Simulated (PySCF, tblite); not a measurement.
**CF3C(O)CH3: infrared bands, NMR shifts and spin-spin couplings**

Wanted: the infrared bands, NMR shifts and spin-spin couplings of CF3C(O)CH3 (`CC(=O)C(F)(F)F`), by calculation.

The runs use tblite 0.8.0 and PySCF 2.14.0, with density-fitted response routines of our own; the level of theory stands in each step. All values are computed, except where a source is named. Atoms are numbered from 0 throughout.

**Measured values to compare with.**

G. Saielli, R. Bini, A. Bagno, Computational 19F NMR. 2. Organic compounds, RSC Adv. 2014, ESI (exp. from Berger-Braun-Kalinowski 1994 and Everett 1995) reports: 19F shift of F4, F5, F6 against CFCl3 (phase not stated) -80.5 ppm.

How close the calculation comes is told below.

## 1. Starting geometry

10 atoms, charge 0, multiplicity 1; geometry from: GFN2-xTB.

Bonds of the start (Å): C0–C1 1.49, C1–O2 1.19, C1–C3 1.56, C3–F4 1.34, C3–F5 1.33, C3–F6 1.34, C0–H7 1.09, C0–H8 1.09, C0–H9 1.09.

## 2. Harmonic vibrations with GFN2-xTB

The job: settings as JSON, then the geometry in Å.

```
{"job": {"kind": "ir", "xc": "GFN2-xTB", "basis": "xTB"}, "charge": 0, "multiplicity": 1}
C      1.230749     0.206968    -0.379096
C      0.169568     0.204394     0.665910
O      0.278176     0.510944     1.814398
C     -1.210665    -0.267733     0.102416
F     -1.121963    -1.510361    -0.400892
F     -2.170824    -0.272662     1.020191
F     -1.613471     0.525895    -0.904189
H      2.173321     0.542061     0.044093
H      1.340278    -0.797136    -0.787924
H      0.933712     0.862285    -1.197435
```

Standard output:

```text
mode    cm-1     km/mol
  1      32.3      6.67
  2     118.8      0.79
  3     189.7      6.25
  4     211.5      2.61
  5     334.2      5.08
  6     395.0      9.44
  7     442.3     12.58
  8     509.9     17.56
  9     590.6      0.09
 10     591.4     45.68
 11     714.0      0.40
 12     985.5     79.99
 13     990.6     28.78
 14    1054.8    227.76
 15    1076.1    167.38
 16    1116.3    281.84
 17    1187.4      3.09
 18    1358.6     66.49
 19    1426.4     21.21
 20    1427.1     26.95
 21    1822.9    311.15
 22    3011.5      0.14
 23    3024.2      1.30
 24    3066.5      2.25
```

The strongest bands and the atoms that carry them (share of the mass-weighted mode):

```tsv
cm⁻¹	km/mol	atoms
591	45.7	C0 19 %, O2 17 %, F6 15 %, F4 13 %
986	80.0	H8 25 %, H9 22 %, C1 22 %, C0 16 %
991	28.8	C0 28 %, H9 18 %, H8 15 %, C1 13 %
1055	227.8	C3 68 %, F4 11 %, F6 11 %
1076	167.4	C3 46 %, H7 13 %, C1 12 %
1116	281.8	C3 61 %, F5 16 %
1359	66.5	H8 34 %, H9 34 %, C0 19 %, H7 13 %
1823	311.1	C1 61 %, O2 38 %
```

## 3. NMR shieldings: PBE0/pcSseg-1

Settings changed since step 2:

```diff
@@ -1,2 +1,2 @@
-{"job": {"kind": "ir", "xc": "GFN2-xTB", "basis": "xTB"}, "charge": 0, "multiplicity": 1}
+{"job": {"kind": "nmr", "xc": "PBE0", "basis": "pcSseg-1"}, "charge": 0, "multiplicity": 1}
 C      1.230749     0.206968    -0.379096
```

Method: GIAO PBE0/pcSseg-1 NMR shielding, non-relativistic, gas phase.

Standard output:

```text
coarse grid: 9464 points
cycle   1  E = -490.0282351896  dE =  1.204e+00  |g| = 1.157e+00  |ddm| = 2.764e+00
cycle   2  E = -489.3273838402  dE =  7.009e-01  |g| = 2.313e+00  |ddm| = 2.377e+00
cycle   3  E = -490.2572986393  dE = -9.299e-01  |g| = 2.600e-01  |ddm| = 1.856e+00
cycle   4  E = -490.2672429558  dE = -9.944e-03  |g| = 1.267e-01  |ddm| = 2.407e-01
cycle   5  E = -490.2699014455  dE = -2.658e-03  |g| = 1.642e-02  |ddm| = 9.032e-02
cycle   6  E = -490.2699554567  dE = -5.401e-05  |g| = 5.539e-03  |ddm| = 1.296e-02
cycle   7  E = -490.2699613126  dE = -5.856e-06  |g| = 1.263e-03  |ddm| = 4.923e-03
final grid: 95760 points
cycle   8  E = -490.3400333974  dE = -1.939e-05  |g| = 1.292e-02  |ddm| = 1.903e-02
cycle   9  E = -490.3399444645  dE =  8.893e-05  |g| = 2.560e-02  |ddm| = 2.402e-02
cycle  10  E = -490.3400637403  dE = -1.193e-04  |g| = 1.826e-03  |ddm| = 1.723e-02
cycle  11  E = -490.3400643812  dE = -6.409e-07  |g| = 2.147e-04  |ddm| = 1.297e-03
cycle  12  E = -490.3400643853  dE = -4.023e-09  |g| = 1.238e-04  |ddm| = 1.650e-04
cycle  13  E = -490.3400643877  dE = -2.423e-09  |g| = 2.147e-05  |ddm| = 7.684e-05
cycle  14  E = -490.3400643878  dE = -9.254e-11  |g| = 4.969e-06  |ddm| = 2.120e-05
converged SCF energy = -490.3400643878

GIAO shielding tensors (ppm)
atom      isotropic    diamagn.    paramagn.     s11        s22        s33       span
  0 C      161.334     252.787     -91.453    140.440    151.273    192.288     51.849
  1 C       -8.720     250.067    -258.787   -113.702      1.390     86.154    199.856
  2 O     -338.759     397.151    -735.910   -935.229   -439.065    358.018   1293.247
  3 C       61.609     244.457    -182.848     47.156     55.065     82.606     35.450
  4 F      259.294     474.141    -214.846    173.853    254.480    349.550    175.696
  5 F      278.536     469.976    -191.441    198.835    290.634    346.137    147.302
  6 F      259.286     474.148    -214.862    173.845    254.376    349.639    175.794
  7 H       29.575      28.784       0.791     26.089     27.532     35.105      9.016
  8 H       28.998      29.453      -0.455     24.970     29.382     32.641      7.671
  9 H       28.990      29.459      -0.469     24.951     29.404     32.615      7.665
```

Run time: 19 s. Hardware: 1 thread, shared host.

The references, computed at this level on geometries of the same kind, shield at (ppm): 1H TMS 31.72, 13C TMS 186.9, 19F CFCl3 170.9, 17O H2O 336.1. Their shielding less the atom's gives the shift. The references are single molecules in the gas phase, so shifts against H2O, NH3, PH3, H3PO4 or CFCl3 are not on the usual liquid scales and can be off by tens of ppm. Atoms listed in one row are averaged.

```tsv
atoms	environment	σ (ppm)	δ (ppm)	δ scaled to CDCl3	measured
C1	ketone carbonyl carbon	-8.7	195.6	189.0	–
C3	CF3 carbon	61.6	125.3	120.4	–
C0	methyl carbon α to a carbonyl	161.3	25.6	23.1	–
H7, H8, H9	hydrogen on a methyl carbon α to a carbonyl	29.19	2.53	2.49	–
O2	ketone oxygen	-338.8	674.8	–	–
F4, F5, F6	fluorine of a CF3 group	265.7	-94.8	–	-80.5
```

The scaled column applies a straight-line fit of computed shieldings to shifts measured in CDCl3, and one for carbons that bear F (root-mean-square error 0.16 ppm for H, 1.9 ppm for C).

Sources of the measured values: G. Saielli, R. Bini, A. Bagno, Computational 19F NMR. 2. Organic compounds, RSC Adv. 2014, ESI (exp. from Berger-Braun-Kalinowski 1994 and Everett 1995), against CFCl3.

The run also stored atomic charges by several schemes (e):

```tsv
atoms	Mulliken	IAO	Hirshfeld	ESP fit
C0	-0.28	-0.49	-0.12	-0.46
C1	0.11	0.36	0.16	0.54
O2	-0.30	-0.35	-0.20	-0.43
C3	0.78	0.76	0.25	0.45
F4, F5, F6	-0.26	-0.27	-0.09	-0.18
```

Mayer bond orders: C0–C1 0.99, C1–O2 2.08, C1–C3 0.87, C3–F4 0.98, C3–F5 1.04, C3–F6 0.98.

## 4. Indirect couplings: B3LYP/pcJ-1

Settings changed since step 3:

```diff
@@ -1,2 +1,2 @@
-{"job": {"kind": "nmr", "xc": "PBE0", "basis": "pcSseg-1"}, "charge": 0, "multiplicity": 1}
+{"job": {"kind": "j", "xc": "B3LYP", "basis": "pcJ-1"}, "charge": 0, "multiplicity": 1}
 C      1.230749     0.206968    -0.379096
```

Level: B3LYP/pcJ-1 indirect spin-spin coupling, non-relativistic, gas phase.

Standard output:

```text
coarse grid: 9464 points
cycle   1  E = -490.5475912747  dE =  1.158e+00  |g| = 1.236e+00  |ddm| = 2.693e+00
cycle   2  E = -489.6088656550  dE =  9.387e-01  |g| = 2.638e+00  |ddm| = 2.642e+00
cycle   3  E = -490.7951886748  dE = -1.186e+00  |g| = 3.073e-01  |ddm| = 2.110e+00
cycle   4  E = -490.8077399341  dE = -1.255e-02  |g| = 1.708e-01  |ddm| = 2.901e-01
cycle   5  E = -490.8124492011  dE = -4.709e-03  |g| = 2.351e-02  |ddm| = 1.138e-01
cycle   6  E = -490.8125588910  dE = -1.097e-04  |g| = 7.336e-03  |ddm| = 1.801e-02
cycle   7  E = -490.8125688590  dE = -9.968e-06  |g| = 1.757e-03  |ddm| = 5.968e-03
final grid: 95760 points
cycle   8  E = -490.8828040910  dE = -1.884e-04  |g| = 9.875e-03  |ddm| = 1.572e-02
cycle   9  E = -490.8827644110  dE =  3.968e-05  |g| = 1.783e-02  |ddm| = 1.527e-02
cycle  10  E = -490.8828185545  dE = -5.414e-05  |g| = 2.839e-03  |ddm| = 1.167e-02
cycle  11  E = -490.8828199406  dE = -1.386e-06  |g| = 6.070e-04  |ddm| = 2.303e-03
cycle  12  E = -490.8828199887  dE = -4.810e-08  |g| = 1.936e-04  |ddm| = 3.666e-04
cycle  13  E = -490.8828199954  dE = -6.690e-09  |g| = 2.101e-05  |ddm| = 1.185e-04
cycle  14  E = -490.8828199955  dE = -8.254e-11  |g| = 6.641e-06  |ddm| = 1.911e-05
converged SCF energy = -490.8828199955

Indirect spin-spin couplings (Hz)
  i      j    bonds     total        FC       PSO       DSO        SD
  0 C    1 C    1     48.096    50.157    -2.353     0.292         -
  0 C    2 O    2      0.120    -2.091     2.167     0.044         -
  0 C    3 C    2     19.065    18.952     0.016     0.097         -
  0 C    4 F    3     -3.215    -3.175     0.231     0.065    -0.336
  0 C    5 F    3      4.321     2.464     1.570    -0.355     0.641
  0 C    6 F    3     -3.208    -3.161     0.223     0.066    -0.336
  0 C    7 H    1    141.041   139.387     0.935     0.719         -
  0 C    8 H    1    133.421   131.510     1.128     0.783         -
  0 C    9 H    1    133.532   131.624     1.125     0.784         -
  1 C    2 O    1     33.265    13.383    19.973    -0.091         -
  1 C    3 C    1     69.382    69.707    -0.800     0.475         -
  1 C    4 F    2     36.081    36.016    -1.010     0.227     0.847
  1 C    5 F    2     29.533    25.685     1.343     0.124     2.380
  1 C    6 F    2     36.121    36.023    -0.990     0.227     0.861
  1 C    7 H    2     -6.249    -5.818    -0.471     0.040         -
  1 C    8 H    2     -6.422    -6.328    -0.249     0.156         -
  1 C    9 H    2     -6.391    -6.294    -0.252     0.155         -
  2 O    3 C    2     -5.028    -4.027    -0.980    -0.022         -
  2 O    4 F    3      1.304    -0.436    -1.414     0.179     2.976
  2 O    5 F    3     -4.535    -0.282    -2.553    -0.026    -1.674
  2 O    6 F    3      1.204    -0.418    -1.478     0.180     2.921
  2 O    7 H    3     -1.118    -1.884     0.728     0.038         -
  2 O    8 H    3     -2.543    -3.030     0.231     0.256         -
  2 O    9 H    3     -2.546    -3.037     0.235     0.257         -
  3 C    4 F    1   -364.815  -341.324   -34.569     1.425     9.653
  3 C    5 F    1   -371.414  -336.902   -43.259     1.425     7.321
  3 C    6 F    1   -364.890  -341.374   -34.586     1.425     9.644
  3 C    7 H    3      7.391     7.348     0.285    -0.242         -
  3 C    8 H    3     -0.481    -0.528    -0.244     0.291         -
  3 C    9 H    3     -0.472    -0.519    -0.246     0.293         -
  4 F    5 F    2     52.535    38.277   -35.458    -0.372    50.088
  4 F    6 F    2    114.178    49.304     1.626    -0.304    63.552
  4 F    7 H    4      0.288     0.099     1.456    -1.201    -0.066
  4 F    8 H    4      5.016     5.412    -1.639     1.389    -0.145
  4 F    9 H    4     -0.957    -1.168     0.766    -0.320    -0.236
  5 F    6 F    2     51.836    37.899   -35.708    -0.371    50.016
  5 F    7 H    4      4.889     4.655     1.587    -1.492     0.139
  5 F    8 H    4     -0.897    -0.695     1.215    -1.352    -0.065
  5 F    9 H    4     -0.889    -0.685     1.212    -1.350    -0.066
  6 F    7 H    4      0.331     0.143     1.452    -1.198    -0.065
  6 F    8 H    4     -0.955    -1.161     0.762    -0.320    -0.236
  6 F    9 H    4      5.079     5.484    -1.661     1.401    -0.145
  7 H    8 H    2    -13.777   -13.911     2.670    -2.536         -
  7 H    9 H    2    -13.704   -13.838     2.671    -2.537         -
  8 H    9 H    2    -21.725   -21.936     2.314    -2.103         -
```

Run time: 53 s. Hardware: 1 thread, shared host.

Couplings of 1 Hz or more, nine at most for each number of bonds, with means over like pairs (isotopes 13C, 19F, 1H, 17O):

```tsv
pair	bonds	J (Hz)	Fermi contact (Hz)
C3–F4	1	-367.0	-339.9
C0–H7	1	136.0	134.2
C1–C3	1	69.4	69.7
C0–C1	1	48.1	50.2
C1–O2	1	33.3	13.4
F4–F5	2	72.8	41.8
C1–F4	2	33.9	32.6
C0–C3	2	19.1	19.0
H7–H8	2	-16.4	-16.6
C1–H7	2	-6.4	-6.1
O2–C3	2	-5.0	-4.0
C3–H7	3	2.1	2.1
O2–H7	3	-2.1	-2.7
F4–H7	4	1.3	1.3
```

The spin-dipole term was solved for some atoms only; pairs without it lack that part.

The response was solved for the nuclei of C, F, H alone, so couplings that need other nuclei can be missing.

Quadrupole couplings from the field gradients of the same density:

```tsv
atom	isotope	eQq/h (MHz)	η
O2	17O	12.4	0.61
```

Shifts (PBE0/pcSseg-1, scaled to CDCl3) and these couplings together give the proton spectrum at 600 MHz below. H–H couplings in it are scaled by factors fitted to measured ones, so they differ from the table.

1H NMR δ 2.49 (q, J = 1.3 Hz, 3H).

## 5. Summary of results

| quantity | value |
| --- | --- |
| strongest single infrared mode (GFN2-xTB) | 1823 cm⁻¹, 311 km/mol |
| zero-point energy (GFN2-xTB) | 36.7 kcal/mol |
| 13C shifts against TMS (PBE0/pcSseg-1) | 195.6, 125.3, 25.6 ppm |
| 1H shifts against TMS (PBE0/pcSseg-1, means over atoms taken as alike) | 2.53 ppm |
| 17O shifts against H2O (PBE0/pcSseg-1) | 674.8 ppm |
| 19F shifts against CFCl3 (PBE0/pcSseg-1, means over atoms taken as alike) | -94.8 ppm |
| measured, and computed on the same scale | F4 δ -80.5, -94.8 ppm |
| largest coupling of the table (B3LYP/pcJ-1) | 1J(C,F) C3–F4, -367.0 Hz |

No mode is imaginary among the 24: a minimum at this level. The strongest single mode, at 1823 cm⁻¹, moves mainly C1 and O2. GFN2-xTB is a fitted tight-binding method: band positions and strengths are rough. Its intensities can rank the bands wrongly. C1 (ketone carbonyl carbon) lies farthest downfield among carbon, at 195.6 ppm; low-lying n→π* states of the double bond to the heteroatom give a large paramagnetic term (-259 ppm). At PBE0/pcSseg-1: The largest span, 1293 ppm, is at O2, where the paramagnetic term is -736 ppm. The one measured 19F shift is missed by -14.3 ppm (computed less measured, unscaled). Vibration, temperature and solvent are missing from the calculation, and it holds one conformer, so part of the miss against the measured shifts is not the functional's. In the run at B3LYP/pcJ-1, the largest coupling of the table is C3–F4 (mean over like pairs), -367.0 Hz, of which the Fermi-contact term gives -339.9 Hz. Density functionals describe couplings to fluorine poorly, F–F couplings above all, so those rows are rough.
